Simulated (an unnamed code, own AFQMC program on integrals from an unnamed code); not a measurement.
# The tellurium atom (singlet): quantum Monte Carlo beside coupled cluster, def2-SVP

Aim: compute the tellurium atom (singlet) with auxiliary-field quantum Monte Carlo on the same integrals as coupled cluster, and set the energies side by side.

The runs use the unnamed code, Gaussian basis, and an in-house AFQMC program on its integrals; all values are calculated; def2-SVP, frozen cores.

To be run: Full CI; PBE (unrestricted); CCSD(T) on RHF; r2SCAN (unrestricted); PBE0 (unrestricted); B3LYP (unrestricted); Full CI; wB97M-V (unrestricted); B2PLYP (unrestricted); CCSDT(Q) on RHF; CCSDTQ on RHF; CCSD(T) on RHF; CCSD(T) on RHF; PBE (unrestricted); r2SCAN (unrestricted); PBE0 (unrestricted); B3LYP (unrestricted); wB97M-V (unrestricted); B2PLYP (unrestricted); Phaseless AFQMC, CISD trial on RHF; Phaseless AFQMC, single-determinant trial on RHF; Free-projection AFQMC, CISD trial on RHF; UHF; CCSD(T) on UHF; Full CI; CCSDT(Q) on UHF; CCSDTQ on UHF; Phaseless AFQMC, CISD trial on UHF; Phaseless AFQMC, single-determinant trial on UHF; Phaseless AFQMC, single-determinant trial on UHF.

8 further runs of the same task are left out: 8 that didn't finish. Runs told in other sessions of the task aren't counted.

### Step 1. The atom

A free atom, in its lowest state of this spin that the program finds. No spin-orbit coupling is included. Elements past krypton take def2 core potentials.

1 atom, charge 0, spin multiplicity 1.

### Step 2. Full CI

File in.yaml:

```yaml
crystal:
  periodic: [false, false, false]
  atoms:
    - {symbol: Te, position_ang: [0.000000, 0.000000, 0.000000]}
basis:
  gaussian: {orbitals: def2-SVP}
correlation: {method: fci, electrons: outside_noble_gas}
```

The run is started by

```bash
$ dft run in.yaml --threads 1 --pin off --events-out ev --progress --plain --max-ram 24576MiB --backend cuda --devices 0, --max-vram 18GiB
```

Standard output, shortened:

```text
Functional definition: HF
  name "HF"
  cite "Fock, Z. Phys. 61, 126 (1930) doi:10.1007/BF01340294"
  parent pbe
[...]
212 factors; integrals over basis functions are off by at most 2.5e-8 eV
[...]
mean field -7263.48805678 eV, -266.9282627176 hartree, gradient 2.1e-6 eV, S^2 0.000000; 3 other end points of the search recorded, 0 dependent functions left out; unrestricted orbitals would lower it
[...]
unrestricted determinant -7264.89297820 eV, -266.9798926274 hartree, S^2 1.0195
9 core orbitals not correlated: weight in the atoms' cores, before any rotation towards them, 1.000 or more for the frozen orbitals, at most 0.000 for the correlated occupied ones
reference -7263.48805678 eV, -266.9282627176 hartree; 3, 3 occupied and 14, 14 virtual orbitals, 212 factors
state -7266.28464471 eV, -267.0310354283 hartree
Total energy: -7266.28464471 eV, -267.0310354283 hartree
```

Wall time 7 s (1 × NVIDIA H100 80GB HBM3 with 1 thread of AMD EPYC 7R13 (Zen 3), shared host); peak host memory 1.6 GiB.

From the report: 57,832 determinants, symmetry Ag.

### Step 3. PBE (unrestricted)

File in.yaml:

```yaml
crystal:
  periodic: [false, false, false]
  atoms:
    - {symbol: Te, position_ang: [0.000000, 0.000000, 0.000000]}
basis:
  gaussian: {orbitals: def2-SVP}
magnetization: {spin_polarized: true, initial_magnetization: 0}
hamiltonian: {xc: {name: PBE}}
output: {orbitals: {seedname: orbitals}}
```

The run is started by

```bash
$ dft run in.yaml --threads 1 --pin off --events-out ev --progress --plain --max-ram 8192MiB --backend cpu
```

Standard output, shortened:

```text
Functional definition: PBE
  name "PBE"
  cite "Perdew, Burke & Ernzerhof, Phys. Rev. Lett. 77, 3865 (1996) doi:10.1103/PhysRevLett.77.3865"
  parent pbe
[...]
144 factors; integrals over basis functions are off by at most 2.4e-4 eV
[...]
mean field -7291.31611391 eV, -267.9509249547 hartree, gradient 1.9e-5 eV, S^2 1.003305; 7 other end points of the search recorded, 0 dependent functions left out
reference -7291.31613278 eV, -267.9509256482 hartree; 12, 12 occupied and 14, 14 virtual orbitals, 144 factors
Total energy: -7291.31613278 eV, -267.9509256482 hartree
```

It took 1.5 s on 1 thread of AMD EPYC 7R13 (Zen 3), shared host; peak memory 1.6 GiB.

From the report: ⟨S²⟩ of the determinant 1.003 (pure singlet: 0.00). The determinant of PBE (⟨S²⟩ 1.00) is far from a pure spin state, so its energy mixes those of several spin states; that is harmless only where they are near-degenerate.

### Step 4. CCSD(T) on RHF

File in.yaml:

```yaml
crystal:
  periodic: [false, false, false]
  atoms:
    - {symbol: Te, position_ang: [0.000000, 0.000000, 0.000000]}
basis:
  gaussian: {orbitals: def2-SVP}
magnetization: {spin_polarized: false}
correlation: {method: ccsd_t, electrons: outside_noble_gas, hamiltonian_folder: ham}
```

The run is started by

```bash
$ dft run in.yaml --threads 1 --pin off --events-out ev --progress --plain --max-ram 24576MiB --backend cuda --devices 0, --max-vram 18GiB
```

Standard output, shortened:

```text
Functional definition: HF
  name "HF"
  cite "Fock, Z. Phys. 61, 126 (1930) doi:10.1007/BF01340294"
  parent pbe
[...]
144 factors; integrals over basis functions are off by at most 2.4e-4 eV
[...]
mean field -7263.48805716 eV, -266.9282627316 hartree, gradient 1.6e-6 eV, S^2 0.000000; 4 other end points of the search recorded, 0 dependent functions left out; unrestricted orbitals would lower it
[...]
reference -7263.48805716 eV, -266.9282627316 hartree; 3, 3 occupied and 14, 14 virtual orbitals, 144 factors
second order -1.90754685 eV of doubles, -0.00000000 eV of singles
cycle   1  -2.26850694 eV  change   -3.6e-1 eV  update   6.4e-2
[...]
cycle  10  -2.59921761 eV  change   -4.6e-7 eV  update   5.6e-7
perturbative correction -0.10918761 eV, -0.0040125707 hartree
Total energy: -7266.19646238 eV, -267.0277947878 hartree
```

It took 4.7 s on 1 × NVIDIA H100 80GB HBM3 with 1 thread of AMD EPYC 7R13 (Zen 3), shared host; peak host memory 1.6 GiB.

From the report: correlation -2.7084 eV; T1 0.008; largest double amplitude 0.30.

This run also writes the integrals to the folder ham.

### Step 5. r2SCAN (unrestricted)

File in.yaml:

```yaml
crystal:
  periodic: [false, false, false]
  atoms:
    - {symbol: Te, position_ang: [0.000000, 0.000000, 0.000000]}
basis:
  gaussian: {orbitals: def2-SVP}
magnetization: {spin_polarized: true, initial_magnetization: 0}
hamiltonian: {xc: {name: r2SCAN}}
```

The run is started by

```bash
$ dft run in.yaml --threads 1 --pin off --events-out ev --progress --plain --max-ram 8192MiB --backend cpu
```

Standard output, shortened:

```text
Functional definition: r2SCAN
  name "r2SCAN"
  cite "Furness, Kaplan, Ning, Perdew & Sun, J. Phys. Chem. Lett. 11, 8208 (2020) doi:10.1021/acs.jpclett.0c02405"
  cite "Furness, Kaplan, Ning, Perdew & Sun, J. Phys. Chem. Lett. 11, 9248 (2020) doi:10.1021/acs.jpclett.0c03077"
  parent r2scan
[...]
144 factors; integrals over basis functions are off by at most 2.4e-4 eV
[...]
mean field -7294.44742333 eV, -268.0659984534 hartree, gradient 2.6e-5 eV, S^2 1.007544; 13 other end points of the search recorded, 0 dependent functions left out
reference -7294.44742943 eV, -268.0659986774 hartree; 12, 12 occupied and 14, 14 virtual orbitals, 144 factors
Total energy: -7294.44742943 eV, -268.0659986774 hartree
```

Wall time 4.4 s (1 thread of AMD EPYC 7R13 (Zen 3), shared host); peak memory 1.6 GiB.

From the report: ⟨S²⟩ of the determinant 1.008 (pure singlet: 0.00). The determinant of r2SCAN (⟨S²⟩ 1.01) is far from a pure spin state, so its energy mixes those of several spin states; that is harmless only where they are near-degenerate.

### Step 6. PBE0 (unrestricted)

Edit in.yaml of step 5 so:

```diff
@@ -7,2 +7,3 @@
 magnetization: {spin_polarized: true, initial_magnetization: 0}
-hamiltonian: {xc: {name: r2SCAN}}
+hamiltonian: {xc: {name: PBE0}}
+output: {orbitals: {seedname: orbitals}}
```

The command is unchanged.

Standard output, shortened:

```text
Functional definition: PBE0
  name "PBE0"
  cite "Adamo & Barone, J. Chem. Phys. 110, 6158 (1999) doi:10.1063/1.478522"
  cite "Perdew, Burke & Ernzerhof, Phys. Rev. Lett. 77, 3865 (1996) doi:10.1103/PhysRevLett.77.3865"
  parent pbe
[...]
144 factors; integrals over basis functions are off by at most 2.4e-4 eV
[...]
mean field -7291.90920443 eV, -267.9727206293 hartree, gradient 2.1e-5 eV, S^2 1.005881; 4 other end points of the search recorded, 0 dependent functions left out
reference -7291.90921856 eV, -267.9727211484 hartree; 12, 12 occupied and 14, 14 virtual orbitals, 144 factors
Total energy: -7291.90921856 eV, -267.9727211484 hartree
```

Wall time 0.97 s (1 thread of AMD EPYC 7R13 (Zen 3), shared host); peak memory 1.6 GiB.

From the report: ⟨S²⟩ of the determinant 1.006 (pure singlet: 0.00). The determinant of PBE0 (⟨S²⟩ 1.01) is far from a pure spin state, so its energy mixes those of several spin states; that is harmless only where they are near-degenerate.

### Step 7. B3LYP (unrestricted)

Edit in.yaml of step 6 so:

```diff
@@ -7,3 +7,2 @@
 magnetization: {spin_polarized: true, initial_magnetization: 0}
-hamiltonian: {xc: {name: PBE0}}
-output: {orbitals: {seedname: orbitals}}
+hamiltonian: {xc: {name: B3LYP}}
```

The command is unchanged.

Standard output, shortened:

```text
Functional definition: B3LYP
  name "B3LYP"
  cite "Stephens, Devlin, Chabalowski & Frisch, J. Phys. Chem. 98, 11623 (1994) doi:10.1021/j100096a001"
  cite "Becke, Phys. Rev. A 38, 3098 (1988) doi:10.1103/PhysRevA.38.3098"
  cite "Lee, Yang & Parr, Phys. Rev. B 37, 785 (1988) doi:10.1103/PhysRevB.37.785"
  cite "Vosko, Wilk & Nusair, Can. J. Phys. 58, 1200 (1980) doi:10.1139/p80-159"
[...]
144 factors; integrals over basis functions are off by at most 2.4e-4 eV
[...]
mean field -7294.11755474 eV, -268.0538760061 hartree, gradient 5.7e-5 eV, S^2 1.003932; 5 other end points of the search recorded, 0 dependent functions left out
reference -7294.11769633 eV, -268.0538812095 hartree; 12, 12 occupied and 14, 14 virtual orbitals, 144 factors
Total energy: -7294.11769633 eV, -268.0538812095 hartree
```

Wall time 1.1 s (1 thread of AMD EPYC 7R13 (Zen 3), shared host); peak memory 1.6 GiB.

From the report: ⟨S²⟩ of the determinant 1.004 (pure singlet: 0.00). The determinant of B3LYP (⟨S²⟩ 1.00) is far from a pure spin state, so its energy mixes those of several spin states; that is harmless only where they are near-degenerate.

### Step 8. Full CI

File in.yaml:

```yaml
hamiltonian:
  integrals:
    folder: ../ham
correlation: {method: fci}
```

The run is started by

```bash
$ dft run in.yaml --threads 1 --pin off --events-out ev --progress --plain --max-ram 24576MiB --backend cuda --devices 0, --max-vram 18GiB
```

Standard output:

```text
Functional definition: HF
  name "HF"
  cite "Fock, Z. Phys. 61, 126 (1930) doi:10.1007/BF01340294"
  parent pbe
  exchange = exact_x
  correlation = 0
reference -7263.48805716 eV, -266.9282627316 hartree; 3, 3 occupied and 14, 14 virtual orbitals, 144 factors
state -7266.28458445 eV, -267.0310332139 hartree
Total energy: -7266.28458445 eV, -267.0310332139 hartree
```

It took 4.4 s on 1 × NVIDIA H100 80GB HBM3 with 1 thread of AMD EPYC 7R13 (Zen 3), shared host; peak host memory 1.6 GiB.

From the report: 57,832 determinants.

### Step 9. wB97M-V (unrestricted)

File in.yaml:

```yaml
crystal:
  periodic: [false, false, false]
  atoms:
    - {symbol: Te, position_ang: [0.000000, 0.000000, 0.000000]}
basis:
  gaussian: {orbitals: def2-SVP}
magnetization: {spin_polarized: true, initial_magnetization: 0}
hamiltonian: {xc: {name: wB97M-V}}
output: {orbitals: {seedname: orbitals}}
```

The run is started by

```bash
$ dft run in.yaml --threads 1 --pin off --events-out ev --progress --plain --max-ram 8192MiB --backend cpu
```

Standard output, shortened:

```text
Functional definition: wB97M-V
  name "wB97M-V"
  cite "Mardirossian & Head-Gordon, J. Chem. Phys. 144, 214110 (2016) doi:10.1063/1.4952647"
  cite "Becke, J. Chem. Phys. 107, 8554 (1997) doi:10.1063/1.475007"
  cite "Vydrov & Van Voorhis, J. Chem. Phys. 133, 244103 (2010) doi:10.1063/1.3521275"
  # Of w^i u^j: cxij and so on, Table III.
[...]
  gx(w, u) = 1 - cx + cx01*u + cx10*w
[...]
144 factors; integrals over basis functions are off by at most 2.4e-4 eV
54 factors; integrals over basis functions are off by at most 4.4e-5 eV
[...]
mean field -7290.96318348 eV, -267.9379550006 hartree, gradient 2.0e-5 eV, S^2 1.004950; 4 other end points of the search recorded, 0 dependent functions left out
reference -7290.96320461 eV, -267.9379557771 hartree; 12, 12 occupied and 14, 14 virtual orbitals, 144 factors
Total energy: -7290.96320461 eV, -267.9379557771 hartree
```

Run time: 3.2 s. Hardware: 1 thread of AMD EPYC 7R13 (Zen 3), shared host; peak memory 1.6 GiB.

From the report: ⟨S²⟩ of the determinant 1.005 (pure singlet: 0.00). The determinant of wB97M-V (⟨S²⟩ 1.00) is far from a pure spin state, so its energy mixes those of several spin states; that is harmless only where they are near-degenerate.

### Step 10. B2PLYP (unrestricted)

Edit in.yaml of step 9 so:

```diff
@@ -7,3 +7,3 @@
 magnetization: {spin_polarized: true, initial_magnetization: 0}
-hamiltonian: {xc: {name: wB97M-V}}
-output: {orbitals: {seedname: orbitals}}
+hamiltonian: {xc: {name: B2PLYP}}
+correlation: {electrons: outside_noble_gas}
```

Launched as before.

Standard output, shortened:

```text
Functional definition: B2PLYP
  name "B2PLYP"
  cite "Grimme, J. Chem. Phys. 124, 034108 (2006) doi:10.1063/1.2148954"
  cite "Becke, Phys. Rev. A 38, 3098 (1988) doi:10.1103/PhysRevA.38.3098"
  cite "Lee, Yang & Parr, Phys. Rev. B 37, 785 (1988) doi:10.1103/PhysRevB.37.785"
[...]
144 factors; integrals over basis functions are off by at most 2.4e-4 eV
[...]
mean field -7283.42525488 eV, -267.6609412339 hartree, gradient 3.0e-7 eV, S^2 1.008622; 4 other end points of the search recorded, 0 dependent functions left out
9 core orbitals not correlated: weight in the atoms' cores, before any rotation towards them, 1.000 or more for the frozen orbitals, at most 0.000 for the correlated occupied ones
reference -7283.42534516 eV, -267.6609445515 hartree; 3, 3 occupied and 14, 14 virtual orbitals, 144 factors
second order -1.95011942 eV of doubles, -0.00000000 eV of singles
Total energy: -7283.95187740 eV, -267.6802942545 hartree
```

It took 0.94 s on 1 thread of AMD EPYC 7R13 (Zen 3), shared host; peak memory 1.6 GiB.

From the report: ⟨S²⟩ of the determinant 1.009 (pure singlet: 0.00). The determinant of B2PLYP (⟨S²⟩ 1.01) is far from a pure spin state, so its energy mixes those of several spin states; that is harmless only where they are near-degenerate.

### Step 11. CCSDT(Q) on RHF

File in.yaml:

```yaml
crystal:
  periodic: [false, false, false]
  atoms:
    - {symbol: Te, position_ang: [0.000000, 0.000000, 0.000000]}
basis:
  gaussian: {orbitals: def2-SVP}
magnetization: {spin_polarized: false}
correlation: {method: ccsdt_q, electrons: outside_noble_gas}
```

The run is started by

```bash
$ dft run in.yaml --threads 1 --pin off --events-out ev --progress --plain --max-ram 24576MiB --backend cuda --devices 0, --max-vram 18GiB
```

Standard output, shortened:

```text
Functional definition: HF
  name "HF"
  cite "Fock, Z. Phys. 61, 126 (1930) doi:10.1007/BF01340294"
  parent pbe
[...]
212 factors; integrals over basis functions are off by at most 2.5e-8 eV
[...]
mean field -7263.48805678 eV, -266.9282627176 hartree, gradient 2.1e-6 eV, S^2 0.000000; 4 other end points of the search recorded, 0 dependent functions left out; unrestricted orbitals would lower it
[...]
reference -7263.48805678 eV, -266.9282627176 hartree; 3, 3 occupied and 14, 14 virtual orbitals, 212 factors
second order -1.90761721 eV of doubles, -0.00000000 eV of singles
cycle   1  -2.26857186 eV  change   -3.6e-1 eV  update   6.5e-2
[...]
cycle  14  -2.74630763 eV  change    2.6e-8 eV  update   1.1e-7
perturbative correction -0.04408287 eV, -0.0016200157 hartree
Total energy: -7266.27844728 eV, -267.0308076770 hartree
```

Run time: 3.4 s. Hardware: 1 × NVIDIA H100 80GB HBM3 with 1 thread of AMD EPYC 7R13 (Zen 3), shared host; peak host memory 1.6 GiB.

From the report: correlation -2.7904 eV; T1 0.007; largest double amplitude 0.44.

### Step 12. CCSDTQ on RHF

Edit in.yaml of step 11 so:

```diff
@@ -7,2 +7,2 @@
 magnetization: {spin_polarized: false}
-correlation: {method: ccsdt_q, electrons: outside_noble_gas}
+correlation: {method: ccsdtq, electrons: outside_noble_gas}
```

The command is unchanged.

Standard output, shortened:

```text
Functional definition: HF
  name "HF"
  cite "Fock, Z. Phys. 61, 126 (1930) doi:10.1007/BF01340294"
  parent pbe
[...]
212 factors; integrals over basis functions are off by at most 2.5e-8 eV
[...]
mean field -7263.48805678 eV, -266.9282627176 hartree, gradient 2.1e-6 eV, S^2 0.000000; 4 other end points of the search recorded, 0 dependent functions left out; unrestricted orbitals would lower it
[...]
9 core orbitals not correlated: weight in the atoms' cores, before any rotation towards them, 1.000 or more for the frozen orbitals, at most 0.000 for the correlated occupied ones
reference -7263.48805678 eV, -266.9282627176 hartree; 3, 3 occupied and 14, 14 virtual orbitals, 212 factors
second order -1.90761721 eV of doubles, -0.00000000 eV of singles
cycle   1  -2.26857227 eV  change   -3.6e-1 eV  update   6.5e-2
[...]
cycle  15  -2.79614139 eV  change   -2.1e-7 eV  update   1.3e-7
Total energy: -7266.28419817 eV, -267.0310190184 hartree
```

Run time: 3.6 s. Hardware: 1 × NVIDIA H100 80GB HBM3 with 1 thread of AMD EPYC 7R13 (Zen 3), shared host; peak host memory 1.6 GiB.

From the report: correlation -2.7961 eV; T1 0.007; largest double amplitude 0.49.

### Step 13. CCSD(T) on RHF

File in.yaml:

```yaml
crystal:
  periodic: [false, false, false]
  atoms:
    - {symbol: Te, position_ang: [0.000000, 0.000000, 0.000000]}
basis:
  gaussian: {orbitals: def2-TZVPP}
magnetization: {spin_polarized: false}
correlation: {method: ccsd_t, electrons: outside_noble_gas}
```

Launched as before.

Standard output, shortened:

```text
Functional definition: HF
  name "HF"
  cite "Fock, Z. Phys. 61, 126 (1930) doi:10.1007/BF01340294"
  parent pbe
[...]
330 factors; integrals over basis functions are off by at most 1.3e-4 eV
[...]
mean field -7263.72689640 eV, -266.9370399117 hartree, gradient 3.7e-6 eV, S^2 0.000000; 4 other end points of the search recorded, 0 dependent functions left out; unrestricted orbitals would lower it
[...]
reference -7263.72689640 eV, -266.9370399117 hartree; 3, 3 occupied and 38, 38 virtual orbitals, 330 factors
second order -2.68168255 eV of doubles, -0.00000000 eV of singles
cycle   1  -3.11979675 eV  change   -4.4e-1 eV  update   6.6e-2
[...]
cycle  11  -3.46371618 eV  change    1.7e-6 eV  update   4.8e-7
perturbative correction -0.18114461 eV, -0.0066569417 hartree
Total energy: -7267.37175719 eV, -267.0709860752 hartree
```

It took 3.1 s on 1 × NVIDIA H100 80GB HBM3 with 1 thread of AMD EPYC 7R13 (Zen 3), shared host; peak host memory 1.6 GiB.

From the report: correlation -3.6449 eV; T1 0.011; largest double amplitude 0.25.

### Step 14. CCSD(T) on RHF

Edit in.yaml of step 13 so:

```diff
@@ -5,3 +5,3 @@
 basis:
-  gaussian: {orbitals: def2-TZVPP}
+  gaussian: {orbitals: "def2-QZVPP.json"}
 magnetization: {spin_polarized: false}
```

The command is unchanged.

Standard output, shortened:

```text
Functional definition: HF
  name "HF"
  cite "Fock, Z. Phys. 61, 126 (1930) doi:10.1007/BF01340294"
  parent pbe
[...]
517 factors; integrals over basis functions are off by at most 2.0e-4 eV
[...]
mean field -7263.76745393 eV, -266.9385303736 hartree, gradient 6.9e-6 eV, S^2 0.000000; 4 other end points of the search recorded, 0 dependent functions left out; unrestricted orbitals would lower it
[...]
reference -7263.76745393 eV, -266.9385303736 hartree; 3, 3 occupied and 70, 70 virtual orbitals, 517 factors
second order -3.03598068 eV of doubles, -0.00000000 eV of singles
cycle   1  -3.44214423 eV  change   -4.1e-1 eV  update   6.5e-2
[...]
cycle  10  -3.76780204 eV  change    5.0e-6 eV  update   1.9e-6
perturbative correction -0.21094314 eV, -0.0077520173 hartree
Total energy: -7267.74619911 eV, -267.0847465621 hartree
```

Wall time 3 s (1 × NVIDIA H100 80GB HBM3 with 1 thread of AMD EPYC 7R13 (Zen 3), shared host); peak host memory 1.6 GiB.

From the report: correlation -3.9787 eV; T1 0.011; largest double amplitude 0.24.

### Step 15. PBE (unrestricted)

File in.yaml:

```yaml
crystal:
  periodic: [false, false, false]
  atoms:
    - {symbol: Te, position_ang: [0.000000, 0.000000, 0.000000]}
basis:
  gaussian: {orbitals: def2-TZVP}
magnetization: {spin_polarized: true, initial_magnetization: 0}
hamiltonian: {xc: {name: PBE}}
output: {orbitals: {seedname: orbitals}}
```

The run is started by

```bash
$ dft run in.yaml --threads 1 --pin off --events-out ev --progress --plain --max-ram 8192MiB --backend cpu
```

Standard output, shortened:

```text
Functional definition: PBE
  name "PBE"
  cite "Perdew, Burke & Ernzerhof, Phys. Rev. Lett. 77, 3865 (1996) doi:10.1103/PhysRevLett.77.3865"
  parent pbe
[...]
364 factors; their error is unknown
[...]
mean field -7291.59443369 eV, -267.9611530179 hartree, gradient 9.7e-6 eV, S^2 1.004937; 10 other end points of the search recorded, 0 dependent functions left out
reference -7291.59445581 eV, -267.9611538309 hartree; 12, 12 occupied and 38, 38 virtual orbitals, 364 factors
Total energy: -7291.59445581 eV, -267.9611538309 hartree
```

Run time: 3.5 s. Hardware: 1 thread of AMD EPYC 7R13 (Zen 3), shared host; peak memory 1.6 GiB.

From the report: ⟨S²⟩ of the determinant 1.005 (pure singlet: 0.00). The determinant of PBE (⟨S²⟩ 1.00) is far from a pure spin state, so its energy mixes those of several spin states; that is harmless only where they are near-degenerate.

### Step 16. r2SCAN (unrestricted)

Edit in.yaml of step 15 so:

```diff
@@ -7,3 +7,2 @@
 magnetization: {spin_polarized: true, initial_magnetization: 0}
-hamiltonian: {xc: {name: PBE}}
-output: {orbitals: {seedname: orbitals}}
+hamiltonian: {xc: {name: r2SCAN}}
```

Launched as before.

Standard output, shortened:

```text
Functional definition: r2SCAN
  name "r2SCAN"
  cite "Furness, Kaplan, Ning, Perdew & Sun, J. Phys. Chem. Lett. 11, 8208 (2020) doi:10.1021/acs.jpclett.0c02405"
  cite "Furness, Kaplan, Ning, Perdew & Sun, J. Phys. Chem. Lett. 11, 9248 (2020) doi:10.1021/acs.jpclett.0c03077"
  parent r2scan
[...]
364 factors; their error is unknown
[...]
mean field -7294.71916369 eV, -268.0759847275 hartree, gradient 8.0e-5 eV, S^2 1.011043; 10 other end points of the search recorded, 0 dependent functions left out
reference -7294.71917350 eV, -268.0759850878 hartree; 12, 12 occupied and 38, 38 virtual orbitals, 364 factors
Total energy: -7294.71917350 eV, -268.0759850878 hartree
```

Run time: 8 s. Hardware: 1 thread of AMD EPYC 7R13 (Zen 3), shared host; peak memory 1.6 GiB.

From the report: ⟨S²⟩ of the determinant 1.011 (pure singlet: 0.00). The determinant of r2SCAN (⟨S²⟩ 1.01) is far from a pure spin state, so its energy mixes those of several spin states; that is harmless only where they are near-degenerate.

(Continued in part 2 of 3.)
